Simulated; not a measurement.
**CH₅AlCl₂S: single points with varied inputs**

How do the results and run time of CH₅AlCl₂S respond when the settings are drawn wide?

Method: the settings change from run to run; program: unnamed code, Gaussian basis.

## (1) The molecule

The geometry comes from an earlier relaxation with PBE0-D4 in a triple-zeta def2 set; it is a stationary point, not always the lowest conformer.

SMILES `[CH3][Al-]([SH2+])([Cl])[Cl]`, 10 atoms, charge 0, spin multiplicity 1.

Atoms are counted from 1 here; the program's logs count them from 0.

Bond lengths: C1–Al2 1.941 Å, C1–H6 1.094 Å, C1–H7 1.094 Å, C1–H8 1.094 Å, Al2–S3 2.514 Å, Al2–Cl4 2.121 Å, Al2–Cl5 2.122 Å, S3–H9 1.345 Å, S3–H10 1.345 Å. Angles: Al2–C1–H6 111.9°, Al2–C1–H7 112.0°, Al2–C1–H8 110.0°, H6–C1–H7 108.4°, H6–C1–H8 107.1°, H7–C1–H8 107.1°, C1–Al2–S3 104.8°, C1–Al2–Cl4 118.5°, C1–Al2–Cl5 118.6°, S3–Al2–Cl4 95.9°, S3–Al2–Cl5 95.4°, Cl4–Al2–Cl5 116.0°, Al2–S3–H9 98.0°, Al2–S3–H10 97.6°, H9–S3–H10 93.1°.

## (2) LC-wPBE/cc-pVTZ-DK

Input file in.yaml:

```yaml
crystal:
  periodic: [false, false, false]
  atoms:
    - {symbol: C, position_ang: [-1.271563, 0.168987, 0.679157]}
    - {symbol: Al, position_ang: [-0.154446, 0.323167, -0.901000]}
    - {symbol: S, position_ang: [2.080026, -0.591361, -0.200029]}
    - {symbol: Cl, position_ang: [-0.458908, -1.043470, -2.494801]}
    - {symbol: Cl, position_ang: [0.576012, 2.239216, -1.447437]}
    - {symbol: H, position_ang: [-1.384839, -0.870715, 0.999059]}
    - {symbol: H, position_ang: [-0.876892, 0.748335, 1.518582]}
    - {symbol: H, position_ang: [-2.274952, 0.551403, 0.467883]}
    - {symbol: H, position_ang: [1.639075, -1.688206, 0.441888]}
    - {symbol: H, position_ang: [2.209587, 0.111444, 0.939599]}
basis:
  gaussian: {orbitals: cc-pVTZ-DK}
hamiltonian: {xc: {name: LC-wPBE}}
output: {forces: true}
```

On the command line:

```bash
> dft run in.yaml --threads 4 --pin off --events-out ev --progress --plain --max-ram 10444MiB
```

What it wrote (excerpt; [...] marks lines left out):

```text
Functional definition: LC-wPBE
  name "LC-wPBE"
  cite "Vydrov & Scuseria, J. Chem. Phys. 125, 234109 (2006) doi:10.1063/1.2409292"
  cite "Heyd & Scuseria, J. Chem. Phys. 120, 7274 (2004) doi:10.1063/1.1668634"
  cite "Ernzerhof & Perdew, J. Chem. Phys. 109, 3313 (1998) doi:10.1063/1.476928"
  cite "Perdew, Burke & Ernzerhof, Phys. Rev. Lett. 77, 3865 (1996) doi:10.1103/PhysRevLett.77.3865"
  parent pbe
[...]
1561 factors; their error is unknown
445 factors; integrals over basis functions are off by at most 2.6e-5 eV
[...]
mean field -43710.08130535 eV, -1606.3158602144 hartree, gradient 3.2e-5 eV, S^2 0.000000; 0 other end points of the search recorded, 0 dependent functions left out
[...]
reference -43710.08130536 eV, -1606.3158602146 hartree; 37, 37 occupied and 199, 199 virtual orbitals, 1561 factors
Total energy: -43710.08130536 eV, -1606.3158602146 hartree
Relativity: scalar
Atom 0 at    -1.271563     0.168987     0.679157 Å, force    -0.010777    -0.003972     0.022971 eV/Å
Atom 1 at    -0.154446     0.323167    -0.901000 Å, force    -0.014155     0.003932     0.002166 eV/Å
Atom 2 at     2.080026    -0.591361    -0.200029 Å, force    -0.043686    -0.042668     0.200435 eV/Å
Atom 3 at    -0.458908    -1.043470    -2.494801 Å, force    -0.003270     0.030799     0.020432 eV/Å
Atom 4 at     0.576012     2.239216    -1.447437 Å, force    -0.024311    -0.026953    -0.000517 eV/Å
Atom 5 at    -1.384839    -0.870715     0.999059 Å, force     0.002667     0.084904    -0.019614 eV/Å
Atom 6 at    -0.876892     0.748335     1.518582 Å, force    -0.037765    -0.046788    -0.062630 eV/Å
Atom 7 at    -2.274952     0.551403     0.467883 Å, force     0.084310    -0.031849     0.017091 eV/Å
Atom 8 at     1.639075    -1.688206     0.441888 Å, force     0.044562     0.078182    -0.073315 eV/Å
Atom 9 at     2.209587     0.111444     0.939599 Å, force     0.002424    -0.045587    -0.107019 eV/Å
Dipole moment:     0.480075    -0.417469     0.875581 e Å
```

It took 3.6 s on 4 threads of Arm Neoverse V2, shared host; peak memory 0.52 GiB.

Largest force 0.210 eV/Å, dipole 5.20 D.

## (3) PBE-QIDH/pcseg-2

Set apart from the defaults: atoms shaken by 0.03 Å, high accuracy.

Input file in.yaml:

```yaml
crystal:
  periodic: [false, false, false]
  atoms:
    - {symbol: C, position_ang: [-1.208223, 0.171909, 0.659072]}
    - {symbol: Al, position_ang: [-0.124813, 0.346101, -0.882110]}
    - {symbol: S, position_ang: [2.068297, -0.577912, -0.204009]}
    - {symbol: Cl, position_ang: [-0.470376, -1.064769, -2.492101]}
    - {symbol: Cl, position_ang: [0.596961, 2.266953, -1.436882]}
    - {symbol: H, position_ang: [-1.388510, -0.874101, 1.024675]}
    - {symbol: H, position_ang: [-0.918842, 0.740813, 1.505995]}
    - {symbol: H, position_ang: [-2.286461, 0.516782, 0.450291]}
    - {symbol: H, position_ang: [1.675057, -1.682744, 0.428463]}
    - {symbol: H, position_ang: [2.181953, 0.108538, 0.946134]}
basis:
  gaussian: {orbitals: pcseg-2}
hamiltonian: {xc: {name: PBE-QIDH}}
accuracy: high
```

Launched as before.

What it wrote (excerpt; [...] marks lines left out):

```text
Functional definition: PBE-QIDH
  name "PBE-QIDH"
  cite "Brémond, Sancho-García, Pérez-Jiménez & Adamo, J. Chem. Phys. 141, 031101 (2014) doi:10.1063/1.4890314"
  cite "Perdew, Burke & Ernzerhof, Phys. Rev. Lett. 77, 3865 (1996) doi:10.1103/PhysRevLett.77.3865"
[...]
4222 factors; integrals over basis functions are off by at most 6.3e-8 eV
[...]
mean field -43568.54085694 eV, -1601.1143446750 hartree, gradient 7.1e-8 eV, S^2 0.000000; 0 other end points of the search recorded, 0 dependent functions left out
21 core orbitals not correlated: weight in the atoms' cores, before any rotation towards them, 1.000 or more for the frozen orbitals, at most 0.000 for the correlated occupied ones
reference -43568.54085845 eV, -1601.1143447302 hartree; 16, 16 occupied and 199, 199 virtual orbitals, 4222 factors
second order -24.29958128 eV of doubles, -0.00000000 eV of singles
Total energy: -43576.64071887 eV, -1601.4120091106 hartree
```

Run time: 20 s. Hardware: 4 threads of Arm Neoverse V2, shared host; peak memory 1.6 GiB.

## (4) B97/def2-TZVPP

Options: charge -1, multiplicity 2, atoms shaken by 0.08 Å, density fitting with def2-universal-jkfit.

Input file in.yaml:

```yaml
crystal:
  periodic: [false, false, false]
  atoms:
    - {symbol: C, position_ang: [-1.354375, 0.202253, 0.665521]}
    - {symbol: Al, position_ang: [-0.224274, 0.417655, -0.945357]}
    - {symbol: S, position_ang: [2.185675, -0.499481, -0.185258]}
    - {symbol: Cl, position_ang: [-0.344671, -1.128626, -2.494317]}
    - {symbol: Cl, position_ang: [0.628087, 2.217587, -1.579724]}
    - {symbol: H, position_ang: [-1.292295, -0.887169, 1.022434]}
    - {symbol: H, position_ang: [-0.828714, 0.633553, 1.573974]}
    - {symbol: H, position_ang: [-2.289996, 0.410772, 0.460776]}
    - {symbol: H, position_ang: [1.609063, -1.702657, 0.506052]}
    - {symbol: H, position_ang: [2.256930, 0.122459, 1.002172]}
basis:
  gaussian: {orbitals: def2-TZVPP, fitting: {mean_field: def2-universal-jkfit}}
total_charge: -1
magnetization: {spin_polarized: true, initial_magnetization: 1}
hamiltonian: {xc: {name: B97}}
output: {forces: true}
```

The command is unchanged.

What it wrote (excerpt; [...] marks lines left out):

```text
Functional definition: B97
  name "B97"
  cite "Becke, J. Chem. Phys. 107, 8554 (1997) doi:10.1063/1.475007"
[...]
      + integral(e_c_pw_opposite_spin*poly(b97_u_opposite, cos0, cos1, cos2))
677 factors; integrals over basis functions are off by at most 1.4e0 eV
[...]
mean field -43595.46274796 eV, -1602.1037059214 hartree, gradient 3.1e-5 eV, S^2 0.752126; 3 other end points of the search recorded, 0 dependent functions left out
[...]
reference -43595.46278487 eV, -1602.1037072780 hartree; 38, 37 occupied and 231, 232 virtual orbitals, 677 factors
Total energy: -43595.46278487 eV, -1602.1037072780 hartree
Atom 0 at    -1.354375     0.202253     0.665521 Å, force     5.997636    -2.595930     1.919067 eV/Å
Atom 1 at    -0.224274     0.417655    -0.945357 Å, force     1.129365    -1.721342     0.721908 eV/Å
Atom 2 at     2.185675    -0.499481    -0.185258 Å, force     0.088787     1.759056    -0.957063 eV/Å
Atom 3 at    -0.344671    -1.128626    -2.494317 Å, force    -0.318130     0.238261    -0.035126 eV/Å
Atom 4 at     0.628087     2.217587    -1.579724 Å, force    -0.029429     1.165221    -0.439707 eV/Å
Atom 5 at    -1.292295    -0.887169     1.022434 Å, force    -0.116004     0.817706    -0.967966 eV/Å
Atom 6 at    -0.828714     0.633553     1.573974 Å, force    -1.058353     0.483961    -0.999614 eV/Å
Atom 7 at    -2.289996     0.410772     0.460776 Å, force    -4.911943     1.528865    -0.288480 eV/Å
Atom 8 at     1.609063    -1.702657     0.506052 Å, force    -0.754755    -1.505378     1.073350 eV/Å
Atom 9 at     2.256930     0.122459     1.002172 Å, force    -0.027174    -0.170418    -0.026370 eV/Å
Dipole moment:    -0.348346     0.537615    -0.086744 e Å
```

Run time: 19 s. Hardware: 4 threads of Arm Neoverse V2, shared host; peak memory 0.82 GiB.

Largest force 6.811 eV/Å, ⟨S²⟩ 0.752.

## (5) B2GP-PLYP/def2-SVPD

Options: unrestricted orbitals, finite nuclei.

Input file in.yaml:

```yaml
crystal:
  periodic: [false, false, false]
  atoms:
    - {symbol: C, position_ang: [-1.271563, 0.168987, 0.679157]}
    - {symbol: Al, position_ang: [-0.154446, 0.323167, -0.901000]}
    - {symbol: S, position_ang: [2.080026, -0.591361, -0.200029]}
    - {symbol: Cl, position_ang: [-0.458908, -1.043470, -2.494801]}
    - {symbol: Cl, position_ang: [0.576012, 2.239216, -1.447437]}
    - {symbol: H, position_ang: [-1.384839, -0.870715, 0.999059]}
    - {symbol: H, position_ang: [-0.876892, 0.748335, 1.518582]}
    - {symbol: H, position_ang: [-2.274952, 0.551403, 0.467883]}
    - {symbol: H, position_ang: [1.639075, -1.688206, 0.441888]}
    - {symbol: H, position_ang: [2.209587, 0.111444, 0.939599]}
basis:
  gaussian: {orbitals: def2-SVPD, nuclear_model: gaussian}
magnetization: {spin_polarized: true, initial_magnetization: 0}
hamiltonian: {xc: {name: B2GP-PLYP}}
output: {forces: true}
```

Launched as before.

What it wrote (excerpt; [...] marks lines left out):

```text
Functional definition: B2GP-PLYP
  name "B2GP-PLYP"
  cite "Karton, Tarnopolsky, Lamère, Schatz & Martin, J. Phys. Chem. A 112, 12868 (2008) doi:10.1021/jp801805p"
  cite "Becke, Phys. Rev. A 38, 3098 (1988) doi:10.1103/PhysRevA.38.3098"
  cite "Lee, Yang & Parr, Phys. Rev. B 37, 785 (1988) doi:10.1103/PhysRevB.37.785"
[...]
1548 factors; integrals over basis functions are off by at most 1.2e-3 eV
[...]
mean field -43558.40566493 eV, -1600.7418832383 hartree, gradient 3.4e-6 eV, S^2 0.000000; 0 other end points of the search recorded, 0 dependent functions left out
21 core orbitals not correlated: weight in the atoms' cores, before any rotation towards them, 1.000 or more for the frozen orbitals, at most 0.000 for the correlated occupied ones
reference -43558.40581269 eV, -1600.7418886685 hartree; 16, 16 occupied and 128, 128 virtual orbitals, 1548 factors
[...]
Atom 0 at    -1.271563     0.168987     0.679157 Å, force     0.076343     0.012393    -0.111935 eV/Å
Atom 1 at    -0.154446     0.323167    -0.901000 Å, force    -0.113566    -0.029823     0.204155 eV/Å
Atom 2 at     2.080026    -0.591361    -0.200029 Å, force     0.094866    -0.030101    -0.001822 eV/Å
Atom 3 at    -0.458908    -1.043470    -2.494801 Å, force    -0.063515    -0.233260    -0.281506 eV/Å
Atom 4 at     0.576012     2.239216    -1.447437 Å, force     0.114481     0.339712    -0.100877 eV/Å
Atom 5 at    -1.384839    -0.870715     0.999059 Å, force    -0.031833    -0.174419     0.071031 eV/Å
Atom 6 at    -0.876892     0.748335     1.518582 Å, force     0.053945     0.095355     0.156630 eV/Å
Atom 7 at    -2.274952     0.551403     0.467883 Å, force    -0.170165     0.057729    -0.013917 eV/Å
Atom 8 at     1.639075    -1.688206     0.441888 Å, force    -0.004526    -0.099939     0.016052 eV/Å
Atom 9 at     2.209587     0.111444     0.939599 Å, force     0.043969     0.062352     0.062190 eV/Å
Dipole moment:     0.477040    -0.410703     0.855748 e Å
```

Run time: 16 s. Hardware: 4 threads of Arm Neoverse V2, shared host; peak memory 0.97 GiB.

Largest force 0.372 eV/Å, dipole 5.10 D, ⟨S²⟩ 0.000.

## (6) wB97X/ANO-RCC-VTZP

This run has unrestricted orbitals.

in.yaml: that of step 5 with these lines changed.

```diff
@@ -14,5 +14,5 @@
 basis:
-  gaussian: {orbitals: def2-SVPD, nuclear_model: gaussian}
+  gaussian: {orbitals: ANO-RCC-VTZP}
 magnetization: {spin_polarized: true, initial_magnetization: 0}
-hamiltonian: {xc: {name: B2GP-PLYP}}
+hamiltonian: {xc: {name: wB97X}}
 output: {forces: true}
```

The command is unchanged.

What it wrote (excerpt; [...] marks lines left out):

```text
Functional definition: wB97X
  name "wB97X"
  cite "Chai & Head-Gordon, J. Chem. Phys. 128, 084106 (2008) doi:10.1063/1.2834918"
  cite "Becke, J. Chem. Phys. 107, 8554 (1997) doi:10.1063/1.475007"
[...]
  # The coefficients of nought are those of the uniform gas.
[...]
      + exact_x_lr(omega)
[...]
      + integral(e_c_pw_opposite_spin*poly(b97_u_opposite, 1, cos1, cos2, cos3, cos4))
1908 factors; their error is unknown
437 factors; integrals over basis functions are off by at most 8.7e-6 eV
[...]
mean field -43722.67263552 eV, -1606.7785830634 hartree, gradient 2.5e-5 eV, S^2 0.000000; 0 other end points of the search recorded, 0 dependent functions left out
[...]
reference -43722.67258012 eV, -1606.7785810276 hartree; 37, 37 occupied and 199, 199 virtual orbitals, 1908 factors
Total energy: -43722.67258012 eV, -1606.7785810276 hartree
Relativity: scalar
Atom 0 at    -1.271563     0.168987     0.679157 Å, force     0.012846     0.009164    -0.040993 eV/Å
Atom 1 at    -0.154446     0.323167    -0.901000 Å, force    -0.084509     0.026410    -0.002485 eV/Å
Atom 2 at     2.080026    -0.591361    -0.200029 Å, force     0.017500    -0.066572     0.215480 eV/Å
Atom 3 at    -0.458908    -1.043470    -2.494801 Å, force    -0.003067     0.023804     0.015471 eV/Å
Atom 4 at     0.576012     2.239216    -1.447437 Å, force    -0.019426    -0.019052    -0.001065 eV/Å
Atom 5 at    -1.384839    -0.870715     0.999059 Å, force    -0.002290     0.057389    -0.004460 eV/Å
Atom 6 at    -0.876892     0.748335     1.518582 Å, force    -0.030155    -0.033983    -0.034632 eV/Å
Atom 7 at    -2.274952     0.551403     0.467883 Å, force     0.055954    -0.026285     0.027370 eV/Å
Atom 8 at     1.639075    -1.688206     0.441888 Å, force     0.051085     0.087458    -0.067401 eV/Å
Atom 9 at     2.209587     0.111444     0.939599 Å, force     0.002063    -0.058333    -0.107284 eV/Å
Dipole moment:     0.479523    -0.413084     0.860224 e Å
```

It took 38 s on 4 threads of Arm Neoverse V2, shared host; peak memory 1.7 GiB.

Largest force 0.226 eV/Å, dipole 5.13 D, ⟨S²⟩ 0.000.

(Part 1 of 2 ends here.)
